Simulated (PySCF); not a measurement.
**1,2,3,4-tetrafluorobenzene (F-1,4) (C6H2F4): geometry, NMR shifts, spin-spin couplings and electronic excitations**

Wanted: the NMR shifts, spin-spin couplings and electronic excitations of 1,2,3,4-tetrafluorobenzene (F-1,4) (C6H2F4) (`Fc1ccc(F)c(F)c1F`), by calculation.

Computed with PySCF 2.14.0, with density-fitted response routines of our own, on a single molecule in the gas phase. Atoms count from 0, in the outputs and in this text.

## 1. The starting structure

12 atoms, charge 0, multiplicity 1; geometry from: GFN2-xTB.

Bonds of the start (Å): F0–C1 1.34, C1–C2 1.38, C2–C3 1.38, C3–C4 1.38, C4–F5 1.34, C4–C6 1.39, C6–F7 1.33, C6–C8 1.39, C8–F9 1.33, C8–C1 1.39, C2–H10 1.08, C3–H11 1.08.

## 2. Relaxing the molecule at PBE0-D3(BJ)/def2-SVP

What the job is given:

```
{"job": {"xc": "PBE0", "basis": "def2-SVP", "d3": "d3bj", "grid": 1, "kind": "geom"}, "charge": 0, "multiplicity": 1}
F     -2.046384     1.785014     0.009668
C     -1.052417     0.890058     0.003780
C     -1.346382    -0.462020    -0.002844
C     -0.318972    -1.387229    -0.009687
C      0.995323    -0.954133    -0.009344
F      1.987898    -1.850603    -0.016553
C      1.300892     0.404189    -0.001815
F      2.570242     0.816906    -0.000394
C      0.266739     1.335245     0.005091
F      0.544624     2.640655     0.013200
H     -2.378134    -0.773223    -0.002804
H     -0.522231    -2.445545    -0.014325
```

**Question.** This job is followed by: GIAO PBE0/pcSseg-1 NMR shielding, non-relativistic, gas phase; B3LYP/pcJ-1 indirect spin-spin coupling, non-relativistic, gas phase; TDDFT CAM-B3LYP/def2-SVPD, vertical, gas phase, core orbitals frozen in the response; GIAO PBE/pcSseg-1 NMR shielding, non-relativistic, gas phase. What will the session give for the following? point group; rotational constants (main isotopes); 13C shifts against TMS (PBE0/pcSseg-1, means over atoms taken as alike); 1H shifts against TMS (PBE0/pcSseg-1, means over atoms taken as alike); 19F shifts against CFCl3 (PBE0/pcSseg-1, means over atoms taken as alike); largest coupling of the table (B3LYP/pcJ-1); lowest singlet (CAM-B3LYP/def2-SVPD); brightest single state of those computed; lowest triplet; vertical ionisation energy (ΔSCF); range of the shift of F7.

The runs gave:

| quantity | value |
| --- | --- |
| point group | C2v |
| rotational constants (main isotopes) | 2.10, 1.20, 0.76 GHz |
| 13C shifts against TMS (PBE0/pcSseg-1, means over atoms taken as alike) | 155.1, 149.0, 114.9 ppm |
| 1H shifts against TMS (PBE0/pcSseg-1, means over atoms taken as alike) | 6.97 ppm |
| 19F shifts against CFCl3 (PBE0/pcSseg-1, means over atoms taken as alike) | -142.7, -162.5 ppm |
| measured, and computed on the same scale | F0 δ -139.9, -142.7; F7 δ -156.4, -162.5 ppm |
| largest coupling of the table (B3LYP/pcJ-1) | 1J(C,F) C6–F7, -320.0 Hz |
| lowest singlet (CAM-B3LYP/def2-SVPD) | 5.39 eV (230 nm), f = 0.011 |
| brightest single state of those computed | state 5, 7.11 eV, f = 0.590 |
| lowest triplet | 4.05 eV |
| vertical ionisation energy (ΔSCF) | 9.77 eV |
| range of the shift of F7 | -176.7 to -162.5 ppm |

In words: Over 8 steps the energy fell by 0.029 eV; of the close pairs, C8–F9 changed most, 1.335 to 1.320 Å. 2 measured 19F shifts can be compared: mean absolute error 4.4 ppm, mean signed error -4.4 ppm. Vibration, temperature and solvent are missing from the calculation, and it holds one conformer, so part of the miss against the measured shifts is not the functional's. NICS(1)zz of -26 ppm above the planar ring from C1 marks a diatropic (aromatic) ring current. In the run at B3LYP/pcJ-1, the largest coupling of the table is C6–F7 (mean over like pairs), -320.0 Hz, of which the Fermi-contact term gives -316.5 Hz. Density functionals describe couplings to fluorine poorly, F–F couplings above all, so those rows are rough. The first singlet state (HOMO→LUMO 0.67, HOMO−1→LUMO+1 0.33) lies at 5.39 eV and is weak; of the 10 states computed, the strongest absorption comes from state 5 at 7.11 eV. The lowest triplet lies 1.34 eV below the lowest singlet (triplets in Tamm-Dancoff, singlets in full TDDFT). The orbital energy would give 8.92 eV for ionisation, ΔSCF gives 9.77 eV. In ppm, F7 (with its like atoms) moves most: its shift spreads over 14.2 ppm, from -176.7 (PBE/pcSseg-1) to -162.5 (PBE0/pcSseg-1).

**Sources of the measured values.**

From G. Saielli, R. Bini, A. Bagno, Computational 19F NMR. 2. Organic compounds, RSC Adv. 2014, ESI (exp. from Berger-Braun-Kalinowski 1994 and Everett 1995): 19F shift of F0, F5 against CFCl3 (phase not stated) -139.9 ppm; 19F shift of F7, F9 against CFCl3 (phase not stated) -156.4 ppm.

Wall-clock times with 12 atoms in the input: PBE0/pcSseg-1 NMR shielding, 24 s; PBE/pcSseg-1 NMR shielding, 30 s; B3LYP/pcJ-1 indirect spin-spin coupling, 82 s; PBE0-D3(BJ)/def2-SVP geometry optimisation, 97 s; TDDFT CAM-B3LYP/def2-SVPD, 2.3 min. They ran on one thread (processor not recorded). The times give a sense of scale, and aren't a controlled comparison.
